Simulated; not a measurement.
# C3H9GaO: one molecule under many settings

Aim: run C3H9GaO under a spread of inputs, and see what each costs and gives.

The runs use an electronic-structure code, Gaussian basis; the settings change from run to run.

**1. The relaxed structure**

The structure was relaxed beforehand with PBE0-D4 in a triple-zeta def2 set.

SMILES `CC(C)=[O+][GaH3-]`, 14 atoms, charge 0, spin multiplicity 1.

Atoms are counted from 1 here; the program's logs count them from 0.

Bond lengths: C1–C2 1.489 Å, C1–H6 1.088 Å, C1–H7 1.094 Å, C1–H8 1.094 Å, C2–C3 1.489 Å, C2–O4 1.224 Å, C3–H9 1.088 Å, C3–H10 1.094 Å, C3–H11 1.094 Å, O4–Ga5 2.113 Å, Ga5–H12 1.586 Å, Ga5–H13 1.586 Å, Ga5–H14 1.570 Å. Angles: C2–C1–H6 111.0°, C2–C1–H7 109.4°, C2–C1–H8 109.3°, H6–C1–H7 110.3°, H6–C1–H8 110.3°, H7–C1–H8 106.5°, C1–C2–C3 118.9°, C1–C2–O4 119.6°, C3–C2–O4 121.5°, C2–C3–H9 112.7°, C2–C3–H10 108.6°, C2–C3–H11 108.7°, H9–C3–H10 110.3°, H9–C3–H11 110.4°, H10–C3–H11 105.8°, C2–O4–Ga5 126.5°, O4–Ga5–H12 97.4°, O4–Ga5–H13 97.4° and more.

**2. B2GP-PLYP/aug-pcseg-2**

Set apart from the defaults: atoms shaken by 0.08 Å.

Input file in.yaml:

```yaml
crystal:
  periodic: [false, false, false]
  atoms:
    - {symbol: C, position_ang: [-1.594611, 1.034422, 0.761827]}
    - {symbol: C, position_ang: [-0.456807, 0.350636, 0.301252]}
    - {symbol: C, position_ang: [0.596142, -0.225044, 1.137748]}
    - {symbol: O, position_ang: [-0.329799, 0.050636, -1.054398]}
    - {symbol: Ga, position_ang: [1.229620, -0.965866, -2.058840]}
    - {symbol: H, position_ang: [-2.343229, 1.409851, -0.074489]}
    - {symbol: H, position_ang: [-1.243254, 1.904643, 1.318186]}
    - {symbol: H, position_ang: [-2.109561, 0.402268, 1.570126]}
    - {symbol: H, position_ang: [0.340624, 0.033993, 2.187922]}
    - {symbol: H, position_ang: [1.581293, 0.192524, 1.019081]}
    - {symbol: H, position_ang: [0.613257, -1.268174, 0.970730]}
    - {symbol: H, position_ang: [0.919472, -2.239353, -1.182581]}
    - {symbol: H, position_ang: [2.296733, -0.050494, -1.494109]}
    - {symbol: H, position_ang: [0.529048, -0.840997, -3.470927]}
basis:
  gaussian: {orbitals: aug-pcseg-2}
hamiltonian: {xc: {name: B2GP-PLYP}}
output: {forces: true}
```

Command:

```
> dft run in.yaml --threads 4 --pin off --events-out ev --progress --plain --max-ram 11315MiB
```

The log of the run, cut to the lines that bear on the results:

```text
Functional definition: B2GP-PLYP
  name "B2GP-PLYP"
  cite "Karton, Tarnopolsky, Lamère, Schatz & Martin, J. Phys. Chem. A 112, 12868 (2008) doi:10.1021/jp801805p"
  cite "Becke, Phys. Rev. A 38, 3098 (1988) doi:10.1103/PhysRevA.38.3098"
  cite "Lee, Yang & Parr, Phys. Rev. B 37, 785 (1988) doi:10.1103/PhysRevB.37.785"
[...]
2710 factors; integrals over basis functions are off by at most 1.0e-3 eV
[...]
mean field -57653.33911258 eV, -2118.7211335506 hartree, gradient 3.7e-6 eV, S^2 0.000000; 0 other end points of the search recorded, 0 dependent functions left out
13 core orbitals not correlated: weight in the atoms' cores, before any rotation towards them, 1.000 or more for the frozen orbitals, at most 0.000 for the correlated occupied ones
reference -57653.33927404 eV, -2118.7211394840 hartree; 20, 20 occupied and 417, 417 virtual orbitals, 2710 factors
second order -30.11365168 eV of doubles, -0.00000000 eV of singles
[...]
Total energy: -57664.18018864 eV, -2119.1195357475 hartree
Atom 0 at    -1.594611     1.034422     0.761827 Å, force    -3.694908     1.440379     0.447595 eV/Å
Atom 1 at    -0.456807     0.350636     0.301252 Å, force     2.726153    -3.236296    -8.579712 eV/Å
Atom 2 at     0.596142    -0.225044     1.137748 Å, force    -0.718180     1.691682     2.452241 eV/Å
Atom 3 at    -0.329799     0.050636    -1.054398 Å, force    -1.236732     2.067122     6.209175 eV/Å
Atom 4 at     1.229620    -0.965866    -2.058840 Å, force    -1.468457    -0.192476     0.133548 eV/Å
Atom 5 at    -2.343229     1.409851    -0.074489 Å, force     1.749219    -1.151803     1.845028 eV/Å
Atom 6 at    -1.243254     1.904643     1.318186 Å, force    -0.088496     0.149417     0.055087 eV/Å
Atom 7 at    -2.109561     0.402268     1.570126 Å, force     0.518795     0.842262    -1.308445 eV/Å
Atom 8 at     0.340624     0.033993     2.187922 Å, force     0.190318    -0.663474    -0.429510 eV/Å
Atom 9 at     1.581293     0.192524     1.019081 Å, force     0.232987     0.107040    -0.733331 eV/Å
Atom 10 at     0.613257    -1.268174     0.970730 Å, force     0.188494    -1.087795    -0.096480 eV/Å
Atom 11 at     0.919472    -2.239353    -1.182581 Å, force     0.275333    -0.325858    -0.159092 eV/Å
Atom 12 at     2.296733    -0.050494    -1.494109 Å, force     0.894519     0.435966     0.020064 eV/Å
Atom 13 at     0.529048    -0.840997    -3.470927 Å, force     0.430955    -0.076167     0.143831 eV/Å
Dipole moment:    -0.433393     0.491446     1.132039 e Å
```

Run time: 54 s. Hardware: 4 threads of Intel Xeon 6975P-C, shared host; peak memory 3.1 GiB.

Largest force 9.566 eV/Å, dipole 6.28 D.

**3. PBE0/def2-mTZVPP**

Set apart from the defaults: multiplicity 3, restricted open-shell orbitals, finite nuclei, a point charge of -1.00 e beside it.

Input file in.yaml:

```yaml
crystal:
  periodic: [false, false, false]
  atoms:
    - {symbol: C, position_ang: [-1.605256, 1.067008, 0.828193]}
    - {symbol: C, position_ang: [-0.463954, 0.307278, 0.246535]}
    - {symbol: C, position_ang: [0.604567, -0.194043, 1.155026]}
    - {symbol: O, position_ang: [-0.422045, 0.108340, -0.960158]}
    - {symbol: Ga, position_ang: [1.085739, -0.936055, -2.010102]}
    - {symbol: H, position_ang: [-2.303435, 1.374866, 0.053083]}
    - {symbol: H, position_ang: [-1.223681, 1.940628, 1.365271]}
    - {symbol: H, position_ang: [-2.113233, 0.444138, 1.570834]}
    - {symbol: H, position_ang: [0.420159, 0.055189, 2.198241]}
    - {symbol: H, position_ang: [1.563287, 0.220519, 0.828461]}
    - {symbol: H, position_ang: [0.689809, -1.277906, 1.030770]}
    - {symbol: H, position_ang: [0.950329, -2.316999, -1.242496]}
    - {symbol: H, position_ang: [2.307268, -0.023363, -1.575342]}
    - {symbol: H, position_ang: [0.497645, -0.798800, -3.459316]}
basis:
  gaussian: {orbitals: def2-mTZVPP, nuclear_model: gaussian, point_charges: [{charge: -1.00, position_ang: [5.250, -0.916, -0.578]}]}
magnetization: {spin_polarized: false, initial_magnetization: 2}
hamiltonian: {xc: {name: PBE0}}
output: {forces: true}
```

The command is unchanged.

The log of the run, cut to the lines that bear on the results:

```text
Functional definition: PBE0
  name "PBE0"
  cite "Adamo & Barone, J. Chem. Phys. 110, 6158 (1999) doi:10.1063/1.478522"
  cite "Perdew, Burke & Ernzerhof, Phys. Rev. Lett. 77, 3865 (1996) doi:10.1103/PhysRevLett.77.3865"
  parent pbe
[...]
1511 factors; integrals over basis functions are off by at most 1.3e-3 eV
[...]
mean field -57666.69553942 eV, -2119.2119731835 hartree, gradient 2.7e-5 eV, S^2 2.000000; 4 other end points of the search recorded, 0 dependent functions left out
[...]
reference -57666.69557659 eV, -2119.2119745496 hartree; 34, 32 occupied and 128, 130 virtual orbitals, 1511 factors
Total energy: -57666.69557659 eV, -2119.2119745496 hartree
Atom 0 at    -1.605256     1.067008     0.828193 Å, force    -0.177593     0.000465     0.386911 eV/Å
Atom 1 at    -0.463954     0.307278     0.246535 Å, force    -0.769909     1.226978     5.493800 eV/Å
[...]
Atom 4 at     1.085739    -0.936055    -2.010102 Å, force    -0.168999    -0.526551     0.118599 eV/Å
Atom 5 at    -2.303435     1.374866     0.053083 Å, force    -0.090428     0.058821     0.012580 eV/Å
Atom 6 at    -1.223681     1.940628     1.365271 Å, force    -0.119034     0.279468    -0.016564 eV/Å
Atom 7 at    -2.113233     0.444138     1.570834 Å, force    -0.340764     0.018075     0.049804 eV/Å
Atom 8 at     0.420159     0.055189     2.198241 Å, force    -0.129924     0.071715    -0.020299 eV/Å
Atom 9 at     1.563287     0.220519     0.828461 Å, force     0.256189     0.040432     0.185854 eV/Å
Atom 10 at     0.689809    -1.277906     1.030770 Å, force     0.060842    -0.174730     0.196603 eV/Å
Atom 11 at     0.950329    -2.316999    -1.242496 Å, force    -0.217271     0.031499    -0.198715 eV/Å
Atom 12 at     2.307268    -0.023363    -1.575342 Å, force    -0.132828     0.395940    -0.000592 eV/Å
Atom 13 at     0.497645    -0.798800    -3.459316 Å, force     0.098470     0.017862    -0.212847 eV/Å
Dipole moment:     0.318893     0.157350     0.432683 e Å
```

Wall time 7.5 s (4 threads of Intel Xeon 6975P-C, shared host); peak memory 0.76 GiB.

Largest force 5.958 eV/Å, dipole 2.69 D.

**4. PBE/x2c-TZVPPall**

Set apart from the defaults: multiplicity 3, D3(BJ) dispersion.

in.yaml, as its differences from that of step 3:

```diff
@@ -18,5 +18,4 @@
 basis:
-  gaussian: {orbitals: def2-mTZVPP, nuclear_model: gaussian, point_charges: [{charge: -1.00, position_ang: [5.250, -0.916, -0.578]}]}
-magnetization: {spin_polarized: false, initial_magnetization: 2}
-hamiltonian: {xc: {name: PBE0}}
-output: {forces: true}
+  gaussian: {orbitals: x2c-TZVPPall}
+magnetization: {spin_polarized: true, initial_magnetization: 2}
+hamiltonian: {xc: {name: PBE}, dispersion: d3bj}
```

Same command.

The log of the run:

```text
Functional definition: PBE
  name "PBE"
  cite "Perdew, Burke & Ernzerhof, Phys. Rev. Lett. 77, 3865 (1996) doi:10.1103/PhysRevLett.77.3865"
  parent pbe
  parameter kappa = 0.804
  parameter beta = 0.06672455060314922
  exchange = pbe_x(kappa = kappa, mu = beta*pi^2/3)
  correlation = pbe_c(beta = beta)
1584 factors; their error is unknown
mean field evaluation 1: about -58165.2742 eV, gradient 6.9e1 eV
mean field evaluation 2: about -57897.7833 eV, gradient 2.2e2 eV
mean field evaluation 4: about -58163.7720 eV, gradient 6.1e1 eV
mean field evaluation 8: about -58186.6378 eV, gradient 8.0e-1 eV
mean field evaluation 16: about -58186.6086 eV, gradient 5.8e-2 eV
mean field evaluation 32: about -58183.4482 eV, gradient 1.5e1 eV
mean field evaluation 64: about -58186.4344 eV, gradient 2.8e0 eV
mean field -58186.60862880 eV, -2138.3184268085 hartree, gradient 1.4e-5 eV, S^2 2.004525; 6 other end points of the search recorded, 0 dependent functions left out
reference -58186.60868215 eV, -2138.3184287690 hartree; 34, 32 occupied and 264, 266 virtual orbitals, 1584 factors
Total energy: -58186.88191794 eV, -2138.3284699991 hartree
Relativity: scalar
```

Run time: 8 s. Hardware: 4 threads of Intel Xeon 6975P-C, shared host; peak memory 0.7 GiB.

⟨S²⟩ 2.005.

**5. BLYP/def2-SVP**

in.yaml, as its differences from that of step 4:

```diff
@@ -18,4 +18,4 @@
 basis:
-  gaussian: {orbitals: x2c-TZVPPall}
-magnetization: {spin_polarized: true, initial_magnetization: 2}
-hamiltonian: {xc: {name: PBE}, dispersion: d3bj}
+  gaussian: {orbitals: def2-SVP}
+hamiltonian: {xc: {name: BLYP}}
+output: {forces: true}
```

The command is unchanged.

The log of the run, cut to the lines that bear on the results:

```text
Functional definition: BLYP
  name "BLYP"
  cite "Becke, Phys. Rev. A 38, 3098 (1988) doi:10.1103/PhysRevA.38.3098"
  cite "Lee, Yang & Parr, Phys. Rev. B 37, 785 (1988) doi:10.1103/PhysRevB.37.785"
[...]
1494 factors; their error is unknown
[...]
mean field -57671.25499721 eV, -2119.3795301667 hartree, gradient 4.8e-5 eV, S^2 0.000000; 0 other end points of the search recorded, 0 dependent functions left out
[...]
reference -57671.25538986 eV, -2119.3795445965 hartree; 33, 33 occupied and 100, 100 virtual orbitals, 1494 factors
Total energy: -57671.25538986 eV, -2119.3795445965 hartree
Atom 0 at    -1.605256     1.067008     0.828193 Å, force    -0.087377     0.054038     0.024053 eV/Å
Atom 1 at    -0.463954     0.307278     0.246535 Å, force    -0.055871     0.172228     0.959818 eV/Å
Atom 2 at     0.604567    -0.194043     1.155026 Å, force    -0.009114     0.023827     0.157226 eV/Å
[...]
Atom 4 at     1.085739    -0.936055    -2.010102 Å, force     0.106930    -0.093122    -0.204135 eV/Å
Atom 5 at    -2.303435     1.374866     0.053083 Å, force    -0.378569     0.171474    -0.387934 eV/Å
Atom 6 at    -1.223681     1.940628     1.365271 Å, force     0.145342     0.453117     0.288946 eV/Å
Atom 7 at    -2.113233     0.444138     1.570834 Å, force    -0.287230    -0.274205     0.389068 eV/Å
Atom 8 at     0.420159     0.055189     2.198241 Å, force    -0.044044     0.101552     0.550409 eV/Å
Atom 9 at     1.563287     0.220519     0.828461 Å, force     0.493591     0.172924    -0.126512 eV/Å
Atom 10 at     0.689809    -1.277906     1.030770 Å, force     0.083110    -0.529563    -0.031040 eV/Å
Atom 11 at     0.950329    -2.316999    -1.242496 Å, force    -0.002251    -0.166509     0.073442 eV/Å
Atom 12 at     2.307268    -0.023363    -1.575342 Å, force     0.151865     0.094410     0.035941 eV/Å
Atom 13 at     0.497645    -0.798800    -3.459316 Å, force    -0.060046     0.009819    -0.177516 eV/Å
Dipole moment:    -0.447315     0.415250     1.039577 e Å
```

It took 0.8 s on 4 threads of Intel Xeon 6975P-C, shared host.

Largest force 1.564 eV/Å, dipole 5.79 D.

(Part 1 of 2 ends here.)
